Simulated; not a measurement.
# The scandium atom (doublet): density functionals in def2-SVPD, part 2 of 2

Gaussian basis; def2-SVPD, all electrons in the functionals, frozen cores in the correlation of double hybrids and RPA. The steps go on from the part before.

## (12) BHLYP (unrestricted)

in.yaml reads:

```yaml
crystal:
  periodic: [false, false, false]
  atoms:
    - {symbol: Sc, position_ang: [0.000000, 0.000000, 0.000000]}
basis:
  gaussian: {orbitals: def2-SVPD}
magnetization: {spin_polarized: true, initial_magnetization: 1}
hamiltonian: {xc: {name: BHLYP}}
```

Launch:

```
dft run in.yaml --threads 1 --pin off --events-out ev --progress --plain --max-ram 2393MiB
```

The program printed, cut to the lines that bear on the results:

```text
Functional definition: BHLYP
  name "BHLYP"
  cite "Becke, J. Chem. Phys. 98, 1372 (1993) doi:10.1063/1.464304"
  cite "Becke, Phys. Rev. A 38, 3098 (1988) doi:10.1103/PhysRevA.38.3098"
  cite "Lee, Yang & Parr, Phys. Rev. B 37, 785 (1988) doi:10.1103/PhysRevB.37.785"
[...]
250 factors; integrals over basis functions are off by at most 9.2e-5 eV
[...]
mean field -20694.70565462 eV, -760.5164054321 hartree, gradient 6.8e-6 eV, S^2 0.756559; 5 other end points of the search recorded, 0 dependent functions left out
reference -20694.70575544 eV, -760.5164091369 hartree; 11, 10 occupied and 23, 24 virtual orbitals, 250 factors
Total energy: -20694.70575544 eV, -760.5164091369 hartree
```

It took 6 s on 1 thread of Intel Xeon Platinum 8488C, shared host.

From the report: ⟨S²⟩ of the determinant 0.757 (pure doublet: 0.75).

## (13) CAM-B3LYP (unrestricted)

Changes to in.yaml since step 12:

```diff
@@ -7,2 +7,2 @@
 magnetization: {spin_polarized: true, initial_magnetization: 1}
-hamiltonian: {xc: {name: BHLYP}}
+hamiltonian: {xc: {name: CAM-B3LYP}}
```

The command is unchanged.

The program printed, cut to the lines that bear on the results:

```text
Functional definition: CAM-B3LYP
  name "CAM-B3LYP"
  cite "Yanai, Tew & Handy, Chem. Phys. Lett. 393, 51 (2004) doi:10.1016/j.cplett.2004.06.011"
  cite "Iikura, Tsuneda, Yanai & Hirao, J. Chem. Phys. 115, 3540 (2001) doi:10.1063/1.1383587"
  cite "Becke, Phys. Rev. A 38, 3098 (1988) doi:10.1103/PhysRevA.38.3098"
  cite "Lee, Yang & Parr, Phys. Rev. B 37, 785 (1988) doi:10.1103/PhysRevB.37.785"
  cite "Vosko, Wilk & Nusair, Can. J. Phys. 58, 1200 (1980) doi:10.1139/p80-159"
[...]
  # Exact exchange under (alpha + beta erf(omega r))/r, Becke's under what is left of 1/r.
[...]
250 factors; integrals over basis functions are off by at most 9.2e-5 eV
87 factors; integrals over basis functions are off by at most 4.4e-5 eV
[...]
mean field -20695.39834249 eV, -760.5418612418 hartree, gradient 8.6e-6 eV, S^2 0.766623; 5 other end points of the search recorded, 0 dependent functions left out
reference -20695.39841702 eV, -760.5418639805 hartree; 11, 10 occupied and 23, 24 virtual orbitals, 250 factors
Total energy: -20695.39841702 eV, -760.5418639805 hartree
```

Run time: 3 s. Hardware: 1 thread of Intel Xeon Platinum 8488C, shared host.

From the report: ⟨S²⟩ of the determinant 0.767 (pure doublet: 0.75).

## (14) wB97X-V (unrestricted)

Changes to in.yaml since step 13:

```diff
@@ -7,2 +7,2 @@
 magnetization: {spin_polarized: true, initial_magnetization: 1}
-hamiltonian: {xc: {name: CAM-B3LYP}}
+hamiltonian: {xc: {name: wB97X-V}}
```

Same command.

The program printed, cut to the lines that bear on the results:

```text
Functional definition: wB97X-V
  name "wB97X-V"
  cite "Mardirossian & Head-Gordon, Phys. Chem. Chem. Phys. 16, 9904 (2014) doi:10.1039/C3CP54374A"
  cite "Becke, J. Chem. Phys. 107, 8554 (1997) doi:10.1063/1.475007"
  cite "Vydrov & Van Voorhis, J. Chem. Phys. 133, 244103 (2010) doi:10.1063/1.3521275"
[...]
      + integral(e_c_pw_opposite_spin*poly(b97_u_opposite, cos0, cos1)) + vv10(b, c)
250 factors; integrals over basis functions are off by at most 9.2e-5 eV
66 factors; integrals over basis functions are off by at most 4.2e-4 eV
[...]
mean field -20691.53360149 eV, -760.3998346296 hartree, gradient 1.0e-5 eV, S^2 0.756844; 5 other end points of the search recorded, 0 dependent functions left out
reference -20691.53360010 eV, -760.3998345786 hartree; 11, 10 occupied and 23, 24 virtual orbitals, 250 factors
Total energy: -20691.53360010 eV, -760.3998345786 hartree
```

Wall time 25 s (1 thread of Intel Xeon Platinum 8488C, shared host).

From the report: ⟨S²⟩ of the determinant 0.757 (pure doublet: 0.75).

## (15) wB97M-V (unrestricted)

Changes to in.yaml since step 14:

```diff
@@ -7,2 +7,3 @@
 magnetization: {spin_polarized: true, initial_magnetization: 1}
-hamiltonian: {xc: {name: wB97X-V}}
+hamiltonian: {xc: {name: wB97M-V}}
+output: {orbitals: {seedname: orbitals}}
```

Launched as before.

The program printed, cut to the lines that bear on the results:

```text
Functional definition: wB97M-V
  name "wB97M-V"
  cite "Mardirossian & Head-Gordon, J. Chem. Phys. 144, 214110 (2016) doi:10.1063/1.4952647"
  cite "Becke, J. Chem. Phys. 107, 8554 (1997) doi:10.1063/1.475007"
  cite "Vydrov & Van Voorhis, J. Chem. Phys. 133, 244103 (2010) doi:10.1063/1.3521275"
  # Of w^i u^j: cxij and so on, Table III.
[...]
  gx(w, u) = 1 - cx + cx01*u + cx10*w
  gss(w, u) = css00 + css04*u^4 + css10*w + css20*w^2 + css43*w^4*u^3
  gos(w, u) = cos00 + cos10*w + (cos20 + cos21*u)*w^2 + (cos60 + cos61*u)*w^6
[...]
      + integral(e_c_pw_mod_opposite_spin*gos(b97_w_opposite, b97_u_opposite)) + vv10(b, c)
250 factors; integrals over basis functions are off by at most 9.2e-5 eV
66 factors; integrals over basis functions are off by at most 4.2e-4 eV
[...]
mean field -20693.57033593 eV, -760.4746832395 hartree, gradient 5.0e-6 eV, S^2 0.754321; 6 other end points of the search recorded, 0 dependent functions left out
reference -20693.57037187 eV, -760.4746845603 hartree; 11, 10 occupied and 23, 24 virtual orbitals, 250 factors
Total energy: -20693.57037187 eV, -760.4746845603 hartree
```

Wall time 26 s (1 thread of Intel Xeon Platinum 8488C, shared host).

From the report: ⟨S²⟩ of the determinant 0.754 (pure doublet: 0.75).

## (16) HSE06 (unrestricted)

Changes to in.yaml since step 15:

```diff
@@ -7,3 +7,2 @@
 magnetization: {spin_polarized: true, initial_magnetization: 1}
-hamiltonian: {xc: {name: wB97M-V}}
-output: {orbitals: {seedname: orbitals}}
+hamiltonian: {xc: {name: HSE06}}
```

Same command.

The program printed, cut to the lines that bear on the results:

```text
Functional definition: HSE06
  name "HSE06"
  cite "Heyd, Scuseria & Ernzerhof, J. Chem. Phys. 118, 8207 (2003) doi:10.1063/1.1564060"
  cite "Krukau, Vydrov, Izmaylov & Scuseria, J. Chem. Phys. 125, 224106 (2006) doi:10.1063/1.2404663"
  cite "Heyd & Scuseria, J. Chem. Phys. 120, 7274 (2004) doi:10.1063/1.1668634"
  cite "Ernzerhof & Perdew, J. Chem. Phys. 109, 3313 (1998) doi:10.1063/1.476928"
  cite "Perdew, Burke & Ernzerhof, Phys. Rev. Lett. 77, 3865 (1996) doi:10.1103/PhysRevLett.77.3865"
  parent pbe
[...]
  # The whole range is PBE's own exchange, as in plane waves. The composition of these papers is wPBEh.
[...]
250 factors; integrals over basis functions are off by at most 9.2e-5 eV
36 factors; integrals over basis functions are off by at most 2.1e-4 eV
[...]
mean field -20689.15916330 eV, -760.3125756355 hartree, gradient 1.4e-6 eV, S^2 0.816570; 5 other end points of the search recorded, 0 dependent functions left out
reference -20689.15919475 eV, -760.3125767912 hartree; 11, 10 occupied and 23, 24 virtual orbitals, 250 factors
Total energy: -20689.15919475 eV, -760.3125767912 hartree
```

Wall time 3.2 s (1 thread of Intel Xeon Platinum 8488C, shared host).

From the report: ⟨S²⟩ of the determinant 0.817 (pure doublet: 0.75).

## (17) B2PLYP (unrestricted)

Changes to in.yaml since step 16:

```diff
@@ -7,2 +7,3 @@
 magnetization: {spin_polarized: true, initial_magnetization: 1}
-hamiltonian: {xc: {name: HSE06}}
+hamiltonian: {xc: {name: B2PLYP}}
+correlation: {electrons: outside_noble_gas}
```

The command is unchanged.

The program printed, cut to the lines that bear on the results:

```text
Functional definition: B2PLYP
  name "B2PLYP"
  cite "Grimme, J. Chem. Phys. 124, 034108 (2006) doi:10.1063/1.2148954"
  cite "Becke, Phys. Rev. A 38, 3098 (1988) doi:10.1103/PhysRevA.38.3098"
  cite "Lee, Yang & Parr, Phys. Rev. B 37, 785 (1988) doi:10.1103/PhysRevB.37.785"
[...]
250 factors; integrals over basis functions are off by at most 9.2e-5 eV
[...]
mean field -20688.21588378 eV, -760.2779107527 hartree, gradient 3.0e-6 eV, S^2 0.760453; 6 other end points of the search recorded, 0 dependent functions left out
9 core orbitals not correlated: weight in the atoms' cores, before any rotation towards them, 1.000 or more for the frozen orbitals, at most 0.000 for the correlated occupied ones
reference -20688.21597725 eV, -760.2779141876 hartree; 2, 1 occupied and 23, 24 virtual orbitals, 250 factors
second order -0.88855572 eV of doubles, -0.00000000 eV of singles
Total energy: -20688.45588730 eV, -760.2867307191 hartree
```

Run time: 4.3 s. Hardware: 1 thread of Intel Xeon Platinum 8488C, shared host.

From the report: ⟨S²⟩ of the determinant 0.760 (pure doublet: 0.75).

## (18) PBE-QIDH (unrestricted)

Changes to in.yaml since step 17:

```diff
@@ -7,3 +7,3 @@
 magnetization: {spin_polarized: true, initial_magnetization: 1}
-hamiltonian: {xc: {name: B2PLYP}}
+hamiltonian: {xc: {name: PBE-QIDH}}
 correlation: {electrons: outside_noble_gas}
```

Launched as before.

The program printed, cut to the lines that bear on the results:

```text
Functional definition: PBE-QIDH
  name "PBE-QIDH"
  cite "Brémond, Sancho-García, Pérez-Jiménez & Adamo, J. Chem. Phys. 141, 031101 (2014) doi:10.1063/1.4890314"
  cite "Perdew, Burke & Ernzerhof, Phys. Rev. Lett. 77, 3865 (1996) doi:10.1103/PhysRevLett.77.3865"
[...]
250 factors; integrals over basis functions are off by at most 9.2e-5 eV
[...]
mean field -20684.01967387 eV, -760.1237028828 hartree, gradient 3.1e-6 eV, S^2 0.761394; 6 other end points of the search recorded, 0 dependent functions left out
9 core orbitals not correlated: weight in the atoms' cores, before any rotation towards them, 1.000 or more for the frozen orbitals, at most 0.000 for the correlated occupied ones
reference -20684.01968310 eV, -760.1237032220 hartree; 2, 1 occupied and 23, 24 virtual orbitals, 250 factors
second order -0.78466236 eV of doubles, -0.00000000 eV of singles
Total energy: -20684.28123722 eV, -760.1333151586 hartree
```

It took 6.5 s on 1 thread of Intel Xeon Platinum 8488C, shared host.

From the report: ⟨S²⟩ of the determinant 0.761 (pure doublet: 0.75).

## (19) RPA-PBE

in.yaml reads:

```yaml
crystal:
  periodic: [false, false, false]
  atoms:
    - {symbol: Sc, position_ang: [0.000000, 0.000000, 0.000000]}
basis:
  gaussian: {orbitals: def2-SVPD}
magnetization: {spin_polarized: true, initial_magnetization: 1}
hamiltonian: {xc: {name: PBE}}
correlation: {method: rpa, electrons: outside_noble_gas}
```

Same command.

The program printed, cut to the lines that bear on the results:

```text
Functional definition: PBE
  name "PBE"
  cite "Perdew, Burke & Ernzerhof, Phys. Rev. Lett. 77, 3865 (1996) doi:10.1103/PhysRevLett.77.3865"
  parent pbe
[...]
250 factors; integrals over basis functions are off by at most 9.2e-5 eV
[...]
mean field -20688.22839201 eV, -760.2783704214 hartree, gradient 5.0e-6 eV, S^2 0.987522; 9 other end points of the search recorded, 0 dependent functions left out
9 core orbitals not correlated: weight in the atoms' cores, before any rotation towards them, 1.000 or more for the frozen orbitals, at most 0.000 for the correlated occupied ones
reference -20670.27186118 eV, -759.6184800850 hartree; 2, 1 occupied and 23, 24 virtual orbitals, 250 factors
Total energy: -20672.54703008 eV, -759.7020910000 hartree
```

Wall time 6.5 s (1 thread of Intel Xeon Platinum 8488C, shared host).

From the report: ⟨S²⟩ of the determinant 0.988 (pure doublet: 0.75).

## (20) Side by side

```csv
functional,energy (eV),⟨S²⟩,time
SPW92,-20641.1586,0.905,3.2 s
PBE,-20688.2284,0.988,4.8 s
BLYP,-20694.9485,0.943,6.5 s
revPBE,-20691.6601,1.042,6 s
r2SCAN,-20693.4049,1.144,14 s
B97M-V,-20689.1453,0.889,22 s
PBE0,-20689.3804,0.821,2.4 s
B3LYP,-20695.1224,0.801,2.8 s
r2SCANh,-20693.3563,1.072,3 s
r2SCAN0,-20693.3030,0.955,4.5 s
BHLYP,-20694.7058,0.757,6 s
CAM-B3LYP,-20695.3984,0.767,3 s
wB97X-V,-20691.5336,0.757,25 s
wB97M-V,-20693.5704,0.754,26 s
HSE06,-20689.1592,0.817,3.2 s
B2PLYP,-20688.4559,0.760,4.3 s
PBE-QIDH,-20684.2812,0.761,6.5 s
RPA-PBE,-20672.5470,0.988,6.5 s
```

Orbital levels of the runs that wrote orbitals: PBE HOMO -3.48, LUMO -3.05 eV; PBE0 HOMO -4.54, LUMO -1.71 eV; wB97M-V HOMO -6.14, LUMO 0.17 eV.

## (21) Outcome

This closing draws on all 2 parts.

| quantity | value |
| --- | --- |
| spread of total energies | 54.2 eV |
| quickest, slowest | PBE0 2.4 s, wB97M-V 26 s |

In words: Total energies of different functionals can't be ranked; only differences within one functional count. These atomic energies are the zero for atomisation energies at the same level.
